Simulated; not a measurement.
**CHGeSi (quartet): wave-function methods side by side at a displaced geometry (v1), cc-pVDZ**

Aim: climb from Hartree-Fock through coupled cluster for CHGeSi (quartet) at one geometry and basis, and see what each rung misses.

The runs use an electronic-structure code, Gaussian basis; cc-pVDZ, core rule «outside noble gas», up to 20 orbitals frozen.

The runs, in order: UHF; CCSD(T) on ROHF; CCSD(T) on UHF; BCCD(T) on ROHF; CISD as a restricted active space (open shells left free, so some higher excitations enter); CCSDT(Q) on ROHF; CCSDT(Q) on UHF.

27 further runs of the same task are left out: 15 that didn't finish, 12 set aside as unsound or not needed. Runs told in other sessions of the task aren't counted.

## (1) The system

The geometry is a PBE0/def2-TZVP stationary point (not a proven minimum) with its atoms shifted at random (size 0.040 Å). No spin-orbit coupling is included. The filled d shell of Ge may be among the frozen orbitals whatever the setting's name suggests.

4 atoms, charge 0, spin multiplicity 4.

Atoms are counted from 1 here; the program's logs count them from 0.

Bond lengths: C1–Ge2 1.913 Å, Ge2–Si3 2.365 Å, Si3–H4 1.488 Å. Angles: C1–Ge2–Si3 167.3°, Ge2–Si3–H4 77.7°.

In the tables R marks a restricted open-shell determinant and U an unrestricted one; energies count from the table's Hartree-Fock row.

## (2) UHF

The input, in.yaml:

```yaml
crystal:
  periodic: [false, false, false]
  atoms:
    - {symbol: C, position_ang: [-0.010612, -0.214676, 2.294064]}
    - {symbol: Ge, position_ang: [-0.011445, 0.062224, 0.401303]}
    - {symbol: Si, position_ang: [0.036519, -0.117673, -1.956082]}
    - {symbol: H, position_ang: [-0.066258, 1.352630, -1.752472]}
basis:
  gaussian: {orbitals: cc-pVDZ}
magnetization: {spin_polarized: true, initial_magnetization: 3}
hamiltonian: {xc: hf}
output: {orbitals: {seedname: orbitals}}
```

Command:

```
$ dft run in.yaml --threads 1 --pin off --events-out ev --progress --plain --max-ram 2393MiB
```

Log:

```text
Functional definition: HF
  name "HF"
  cite "Fock, Z. Phys. 61, 126 (1930) doi:10.1007/BF01340294"
  parent pbe
  exchange = exact_x
  correlation = 0
690 factors; integrals over basis functions are off by at most 1.3e-3 eV
mean field evaluation 1: about -65373.6038 eV, gradient 9.8e0 eV
mean field evaluation 2: about -65373.6101 eV, gradient 9.8e0 eV
mean field evaluation 4: about -65374.6229 eV, gradient 2.1e0 eV
mean field evaluation 8: about -65374.7130 eV, gradient 3.3e-1 eV
mean field evaluation 16: about -65374.7675 eV, gradient 2.9e-5 eV
mean field evaluation 32: about -65374.7661 eV, gradient 1.2e-1 eV
mean field evaluation 64: about -65374.5458 eV, gradient 7.2e-1 eV
mean field evaluation 96: about -65374.6812 eV, gradient 4.2e-1 eV
mean field evaluation 128: about -65374.5735 eV, gradient 1.1e0 eV
mean field evaluation 160: about -65374.7314 eV, gradient 4.0e-1 eV
mean field evaluation 192: about -65374.2403 eV, gradient 1.9e0 eV
mean field evaluation 224: about -65375.0280 eV, gradient 8.1e-1 eV
mean field evaluation 256: about -65374.3705 eV, gradient 3.5e0 eV
mean field evaluation 288: about -65371.1661 eV, gradient 4.9e0 eV
mean field evaluation 320: about -65374.3006 eV, gradient 6.4e-1 eV
mean field evaluation 352: about -65373.5752 eV, gradient 5.9e0 eV
mean field evaluation 384: about -65371.6444 eV, gradient 6.7e0 eV
mean field evaluation 416: about -65374.7675 eV, gradient 8.8e-4 eV
mean field evaluation 448: about -65374.5262 eV, gradient 1.0e0 eV
mean field -65375.22634232 eV, -2402.4952551604 hartree, gradient 5.4e-6 eV, S^2 4.447719; 5 other end points of the search recorded, 0 dependent functions left out
reference -65375.22634232 eV, -2402.4952551604 hartree; 28, 25 occupied and 36, 39 virtual orbitals, 690 factors
Total energy: -65375.22634232 eV, -2402.4952551604 hartree
```

It took 16 s on 1 thread of Arm Neoverse V1, shared host.

From the report: ⟨S²⟩ of the determinant 4.448 (pure quartet: 3.75). The determinant of HF (⟨S²⟩ 4.45) is far from a pure spin state, so its energy mixes those of several spin states; that is harmless only where they are near-degenerate.

## (3) CCSD(T) on ROHF

Changes to in.yaml since step 2:

```diff
@@ -9,4 +9,3 @@
   gaussian: {orbitals: cc-pVDZ}
-magnetization: {spin_polarized: true, initial_magnetization: 3}
-hamiltonian: {xc: hf}
-output: {orbitals: {seedname: orbitals}}
+magnetization: {spin_polarized: false, initial_magnetization: 3}
+correlation: {method: ccsd_t, electrons: outside_noble_gas}
```

Launched as before.

Log, shortened:

```text
Functional definition: HF
  name "HF"
  cite "Fock, Z. Phys. 61, 126 (1930) doi:10.1007/BF01340294"
  parent pbe
[...]
690 factors; integrals over basis functions are off by at most 1.3e-3 eV
[...]
mean field -65374.53017007 eV, -2402.4696713021 hartree, gradient 5.1e-6 eV, S^2 3.750000; 17 other end points of the search recorded, 0 dependent functions left out
[...]
determinant -65374.53017007 eV, -2402.4696713021 hartree, with singles and doubles -65382.42106275 eV, -2402.7596562595 hartree
determinant -65374.45654352 eV, -2402.4669655761 hartree, with singles and doubles -65382.33705601 eV, -2402.7565690686 hartree
determinant -65373.62871297 eV, -2402.4365433646 hartree, with singles and doubles -65381.88594741 eV, -2402.7399911332 hartree
determinant -65373.32069115 eV, -2402.4252237716 hartree, with singles and doubles -65380.81408860 eV, -2402.7006010487 hartree
[...]
determinant -65374.53017007 eV, -2402.4696713021 hartree, with singles and doubles -65382.42770153 eV, -2402.7599002301 hartree
determinant -65374.45654352 eV, -2402.4669655761 hartree, with singles and doubles -65382.38650897 eV, -2402.7583864313 hartree
determinant -65373.62871297 eV, -2402.4365433646 hartree, with singles and doubles -65381.89304486 eV, -2402.7402519597 hartree
unrestricted determinant -65375.22634232 eV, -2402.4952551604 hartree, S^2 4.4477
20 core orbitals not correlated: weight in the atoms' cores, before any rotation towards them, 0.999 or more for the frozen orbitals, at most 0.001 for the correlated occupied ones
reference -65374.45654356 eV, -2402.4669655778 hartree; 8, 5 occupied and 36, 39 virtual orbitals, 690 factors
second order -6.32969128 eV of doubles, -0.06844146 eV of singles
cycle   1  -7.92996228 eV  change    3.2e-6 eV  update   1.2e-4
[...]
cycle   4  -7.92995613 eV  change    2.5e-6 eV  update   1.1e-5
perturbative correction -0.48044499 eV, -0.0176560275 hartree
Total energy: -65382.86694468 eV, -2402.7760421180 hartree
```

Run time: 55 s. Hardware: 1 thread of Arm Neoverse V1, shared host.

From the report: correlation -8.4104 eV; T1 0.096; largest double amplitude 0.10.

## (4) CCSD(T) on UHF

Changes to in.yaml since step 3:

```diff
@@ -9,3 +9,3 @@
   gaussian: {orbitals: cc-pVDZ}
-magnetization: {spin_polarized: false, initial_magnetization: 3}
+magnetization: {spin_polarized: true, initial_magnetization: 3}
 correlation: {method: ccsd_t, electrons: outside_noble_gas}
```

Same command.

Log, shortened:

```text
Functional definition: HF
  name "HF"
  cite "Fock, Z. Phys. 61, 126 (1930) doi:10.1007/BF01340294"
  parent pbe
[...]
690 factors; integrals over basis functions are off by at most 1.3e-3 eV
[...]
mean field -65375.22634232 eV, -2402.4952551604 hartree, gradient 2.3e-6 eV, S^2 4.447719; 25 other end points of the search recorded, 0 dependent functions left out
determinant -65375.22634232 eV, -2402.4952551604 hartree, with singles and doubles -65382.42988989 eV, -2402.7599806509 hartree
determinant -65374.91336217 eV, -2402.4837533518 hartree, with singles and doubles -65382.11556954 eV, -2402.7484295911 hartree
determinant -65374.76751091 eV, -2402.4783934169 hartree, with singles and doubles -65382.40850706 eV, -2402.7591948463 hartree
determinant -65374.69114662 eV, -2402.4755870811 hartree, with singles and doubles -65382.40480730 eV, -2402.7590588827 hartree
[...]
determinant -65374.76751091 eV, -2402.4783934169 hartree, with singles and doubles -65382.42258357 eV, -2402.7597121484 hartree
determinant -65374.69114662 eV, -2402.4755870811 hartree, with singles and doubles -65382.42291747 eV, -2402.7597244190 hartree
determinant -65374.39662830 eV, -2402.4647637323 hartree, with singles and doubles -65382.27297067 eV, -2402.7542139759 hartree
determinant -65374.20320130 eV, -2402.4576554215 hartree, with singles and doubles -65381.90912684 eV, -2402.7408429618 hartree
20 core orbitals not correlated: weight in the atoms' cores, before any rotation towards them, 0.999 or more for the frozen orbitals, at most 0.001 for the correlated occupied ones
reference -65375.22634232 eV, -2402.4952551604 hartree; 8, 5 occupied and 36, 39 virtual orbitals, 690 factors
second order -5.64942282 eV of doubles, -0.00000000 eV of singles
cycle   1  -7.22976034 eV  change    2.7e-6 eV  update   4.2e-6
perturbative correction -0.40769788 eV, -0.0149826206 hartree
Total energy: -65382.86380055 eV, -2402.7759265732 hartree
```

Wall time 68 s (1 thread of Arm Neoverse V1, shared host).

From the report: ⟨S²⟩ of the determinant 4.448 (pure quartet: 3.75); correlation -7.6375 eV; T1 0.065; largest double amplitude 0.10. The determinant of CCSD(T) (⟨S²⟩ 4.45) is far from a pure spin state, so its energy mixes those of several spin states; high orders of coupled cluster remove much of that, low ones don't.

## (5) BCCD(T) on ROHF

Changes to in.yaml since step 4:

```diff
@@ -9,3 +9,3 @@
   gaussian: {orbitals: cc-pVDZ}
-magnetization: {spin_polarized: true, initial_magnetization: 3}
-correlation: {method: ccsd_t, electrons: outside_noble_gas}
+magnetization: {spin_polarized: false, initial_magnetization: 3}
+correlation: {method: bccd_t, electrons: outside_noble_gas}
```

Same command.

Log, shortened:

```text
Functional definition: HF
  name "HF"
  cite "Fock, Z. Phys. 61, 126 (1930) doi:10.1007/BF01340294"
  parent pbe
[...]
690 factors; integrals over basis functions are off by at most 1.3e-3 eV
[...]
mean field -65374.53017007 eV, -2402.4696713021 hartree, gradient 5.1e-6 eV, S^2 3.750000; 17 other end points of the search recorded, 0 dependent functions left out
[...]
determinant -65374.53017007 eV, -2402.4696713021 hartree, with singles and doubles -65382.42106275 eV, -2402.7596562595 hartree
determinant -65374.45654352 eV, -2402.4669655761 hartree, with singles and doubles -65382.33705601 eV, -2402.7565690686 hartree
determinant -65373.62871297 eV, -2402.4365433646 hartree, with singles and doubles -65381.88594741 eV, -2402.7399911332 hartree
determinant -65373.32069115 eV, -2402.4252237716 hartree, with singles and doubles -65380.81408860 eV, -2402.7006010487 hartree
[...]
determinant -65374.53017007 eV, -2402.4696713021 hartree, with singles and doubles -65382.42770153 eV, -2402.7599002301 hartree
determinant -65374.45654352 eV, -2402.4669655761 hartree, with singles and doubles -65382.38650897 eV, -2402.7583864313 hartree
determinant -65373.62871297 eV, -2402.4365433646 hartree, with singles and doubles -65381.89304486 eV, -2402.7402519597 hartree
unrestricted determinant -65375.22634232 eV, -2402.4952551604 hartree, S^2 4.4477
20 core orbitals not correlated: weight in the atoms' cores, before any rotation towards them, 0.999 or more for the frozen orbitals, at most 0.001 for the correlated occupied ones
reference -65374.45654356 eV, -2402.4669655778 hartree; 8, 5 occupied and 36, 39 virtual orbitals, 690 factors
second order -6.32969128 eV of doubles, -0.06844146 eV of singles
cycle   1  -7.89826114 eV  change    3.2e-2 eV  update   7.6e-2
[...]
cycle  18  -7.93059783 eV  change   -9.3e-6 eV  update   1.2e-5
perturbative correction -0.49748058 eV, -0.0182820742 hartree
Total energy: -65382.88462198 eV, -2402.7766917467 hartree
```

Run time: 55 s. Hardware: 1 thread of Arm Neoverse V1, shared host.

From the report: correlation -8.4281 eV; largest double amplitude 0.10.

## (6) CISD as a restricted active space (open shells left free, so some higher excitations enter)

Changes to in.yaml since step 5:

```diff
@@ -10,2 +10,2 @@
 magnetization: {spin_polarized: false, initial_magnetization: 3}
-correlation: {method: bccd_t, electrons: outside_noble_gas}
+correlation: {active_space: {ras: {orbitals: [5, 3, 36], electrons: 13, max_holes: 2, max_particles: 2}, fixed_orbitals: true}}
```

Launched as before.

Log:

```text
Functional definition: HF
  name "HF"
  cite "Fock, Z. Phys. 61, 126 (1930) doi:10.1007/BF01340294"
  parent pbe
  exchange = exact_x
  correlation = 0
690 factors; integrals over basis functions are off by at most 1.3e-3 eV
mean field evaluation 1: about -65373.5978 eV, gradient 1.1e1 eV
mean field evaluation 2: about -65373.6040 eV, gradient 1.1e1 eV
mean field evaluation 4: about -65374.4709 eV, gradient 2.9e0 eV
mean field evaluation 8: about -65374.5233 eV, gradient 2.4e-1 eV
mean field evaluation 16: about -65374.4963 eV, gradient 2.4e0 eV
mean field evaluation 32: about -65374.2356 eV, gradient 1.6e0 eV
mean field -65374.53017007 eV, -2402.4696713021 hartree, gradient 5.1e-6 eV, S^2 3.750000; 10 other end points of the search recorded, 0 dependent functions left out
reference -65374.53017007 eV, -2402.4696713021 hartree; 28, 25 occupied and 36, 39 virtual orbitals, 690 factors
state -65381.52772881 eV, -2402.7268268425 hartree
Total energy: -65381.52772881 eV, -2402.7268268425 hartree
```

Run time: 31 s. Hardware: 1 thread of Arm Neoverse V1, shared host.

From the report: 428,374 determinants.

## (7) CCSDT(Q) on ROHF

Changes to in.yaml since step 6:

```diff
@@ -10,2 +10,2 @@
 magnetization: {spin_polarized: false, initial_magnetization: 3}
-correlation: {active_space: {ras: {orbitals: [5, 3, 36], electrons: 13, max_holes: 2, max_particles: 2}, fixed_orbitals: true}}
+correlation: {method: ccsdt_q, electrons: outside_noble_gas}
```

Same command.

Log, shortened:

```text
Functional definition: HF
  name "HF"
  cite "Fock, Z. Phys. 61, 126 (1930) doi:10.1007/BF01340294"
  parent pbe
[...]
1247 factors; integrals over basis functions are off by at most 1.9e-7 eV
[...]
mean field -65374.53029277 eV, -2402.4696758111 hartree, gradient 4.1e-6 eV, S^2 3.750000; 16 other end points of the search recorded, 0 dependent functions left out
[...]
determinant -65374.53029277 eV, -2402.4696758111 hartree, with singles and doubles -65382.42119599 eV, -2402.7596611559 hartree
determinant -65374.45666801 eV, -2402.4669701512 hartree, with singles and doubles -65382.33718388 eV, -2402.7565737676 hartree
determinant -65373.62883463 eV, -2402.4365478356 hartree, with singles and doubles -65381.88607672 eV, -2402.7399958852 hartree
determinant -65373.32081218 eV, -2402.4252282194 hartree, with singles and doubles -65380.81422912 eV, -2402.7006062124 hartree
[...]
determinant -65374.53029277 eV, -2402.4696758111 hartree, with singles and doubles -65382.42783411 eV, -2402.7599051023 hartree
determinant -65374.45666801 eV, -2402.4669701512 hartree, with singles and doubles -65382.38663570 eV, -2402.7583910886 hartree
determinant -65373.62883463 eV, -2402.4365478356 hartree, with singles and doubles -65381.89317484 eV, -2402.7402567365 hartree
[...]
unrestricted determinant -65375.22646499 eV, -2402.4952596682 hartree, S^2 4.4477
20 core orbitals not correlated: weight in the atoms' cores, before any rotation towards them, 0.999 or more for the frozen orbitals, at most 0.001 for the correlated occupied ones
reference -65374.45666806 eV, -2402.4669701530 hartree; 8, 5 occupied and 36, 39 virtual orbitals, 1247 factors
second order -6.32971842 eV of doubles, -0.06844140 eV of singles
cycle   1  -7.11602041 eV  change   -7.1e-1 eV  update   1.5e-1
[...]
cycle   7  -8.51092368 eV  change   -9.8e-8 eV  update   1.6e-6
perturbative correction -0.06581977 eV, -0.0024188320 hartree
Total energy: -65383.03341151 eV, -2402.7821596613 hartree
```

Run time: 7.6 min. Hardware: 1 thread of Arm Neoverse V1, shared host; peak memory 1.4 GiB.

From the report: correlation -8.5767 eV; T1 0.110; largest double amplitude 0.14.

## (8) CCSDT(Q) on UHF

Changes to in.yaml since step 7:

```diff
@@ -9,3 +9,3 @@
   gaussian: {orbitals: cc-pVDZ}
-magnetization: {spin_polarized: false, initial_magnetization: 3}
+magnetization: {spin_polarized: true, initial_magnetization: 3}
 correlation: {method: ccsdt_q, electrons: outside_noble_gas}
```

Same command.

Log, shortened:

```text
Functional definition: HF
  name "HF"
  cite "Fock, Z. Phys. 61, 126 (1930) doi:10.1007/BF01340294"
  parent pbe
[...]
1247 factors; integrals over basis functions are off by at most 1.9e-7 eV
[...]
mean field -65375.22646499 eV, -2402.4952596682 hartree, gradient 2.8e-6 eV, S^2 4.447720; 25 other end points of the search recorded, 0 dependent functions left out
determinant -65375.22646499 eV, -2402.4952596682 hartree, with singles and doubles -65382.43001669 eV, -2402.7599853106 hartree
determinant -65374.91348378 eV, -2402.4837578211 hartree, with singles and doubles -65382.11565366 eV, -2402.7484326824 hartree
determinant -65374.76763506 eV, -2402.4783979793 hartree, with singles and doubles -65382.40864048 eV, -2402.7591997494 hartree
determinant -65374.69127062 eV, -2402.4755916379 hartree, with singles and doubles -65382.40494025 eV, -2402.7590637685 hartree
[...]
determinant -65374.69127062 eV, -2402.4755916379 hartree, with singles and doubles -65382.42305138 eV, -2402.7597293402 hartree
determinant -65374.39675867 eV, -2402.4647685235 hartree, with singles and doubles -65382.27307969 eV, -2402.7542179822 hartree
determinant -65374.20332318 eV, -2402.4576599005 hartree, with singles and doubles -65381.90925672 eV, -2402.7408477345 hartree
20 core orbitals not correlated: weight in the atoms' cores, before any rotation towards them, 0.999 or more for the frozen orbitals, at most 0.001 for the correlated occupied ones
reference -65375.22646499 eV, -2402.4952596682 hartree; 8, 5 occupied and 36, 39 virtual orbitals, 1247 factors
second order -5.64943748 eV of doubles, -0.00000000 eV of singles
cycle   1  -6.46149195 eV  change   -8.1e-1 eV  update   1.3e-1
[...]
cycle  42  -7.75618923 eV  change   -3.6e-7 eV  update   1.0e-6
perturbative correction -0.05438004 eV, -0.0019984296 hartree
Total energy: -65383.03703426 eV, -2402.7822927948 hartree
```

Run time: 5.6 min. Hardware: 1 thread of Arm Neoverse V1, shared host; peak memory 0.82 GiB.

From the report: ⟨S²⟩ of the determinant 4.448 (pure quartet: 3.75); correlation -7.8106 eV; T1 0.076; largest double amplitude 0.13. The determinant of CCSDT(Q) (⟨S²⟩ 4.45) is far from a pure spin state, so its energy mixes those of several spin states; high orders of coupled cluster remove much of that, low ones don't.

## (9) The ladder

No level here is safe as a reference; RCCSDT(Q) serves as a yardstick only. Rows without a time are mean-field rows or come out of runs for another level: lower rungs of the coupled-cluster runs, or the Hartree-Fock search.

Differences are taken before rounding.

```csv
method,energy from the lowest ROHF (meV),from RCCSDT(Q) (meV),time
ROHF,0.0,+8503.2,
UHF,-696.2,+7807.1,
RMP2,-6324.5,+2178.7,
UMP2,-6345.6,+2157.6,
RCCSD,-7856.3,+646.9,
UCCSD,-7925.9,+577.3,
RCCSD(T),-8336.8,+166.5,55 s
UCCSD(T),-8333.6,+169.6,68 s
BCCD(T),-8354.5,+148.8,55 s
RCCSDT,-8437.4,+65.8,
UCCSDT,-8452.5,+50.8,
RCCSDT(Q),-8503.2,0,7.6 min
UCCSDT(Q),-8506.9,-3.6,5.6 min
```

Among the levels timed on like hardware and quicker than the yardstick, those that no quicker one beats, quickest first: BCCD(T) (55 s, +148.8 meV); UCCSDT(Q) (5.6 min, -3.6 meV).

Not comparable, so not listed: CISD as a restricted active space (open shells left free, so some higher excitations enter) (they don't share determinant, frozen orbitals or solution with the rows shown, or repeat one).

The ROHF row is the lowest such solution found; the determinant under the restricted MP2 and coupled-cluster rows lies 0.07 eV higher.

## (10) Results

```
                     quantity        value
RCCSDT(Q) from the ROHF energy   -8.5032 eV
          RMP2 from RCCSDT(Q)  +2178.7 meV
          UMP2 from RCCSDT(Q)  +2157.6 meV
         RCCSD from RCCSDT(Q)   +646.9 meV
      RCCSD(T) from RCCSDT(Q)   +166.5 meV
      UCCSD(T) from RCCSDT(Q)   +169.6 meV
     UCCSDT(Q) from RCCSDT(Q)     -3.6 meV
                T1 diagnostic        0.096
```

RCCSD(T) misses by +166.5 meV, 2.0 % of the correlation energy. Coupled cluster took another determinant than the lowest Hartree-Fock one. Warnings: spin contamination; coupled cluster took another determinant than the lowest; large T1 diagnostic.
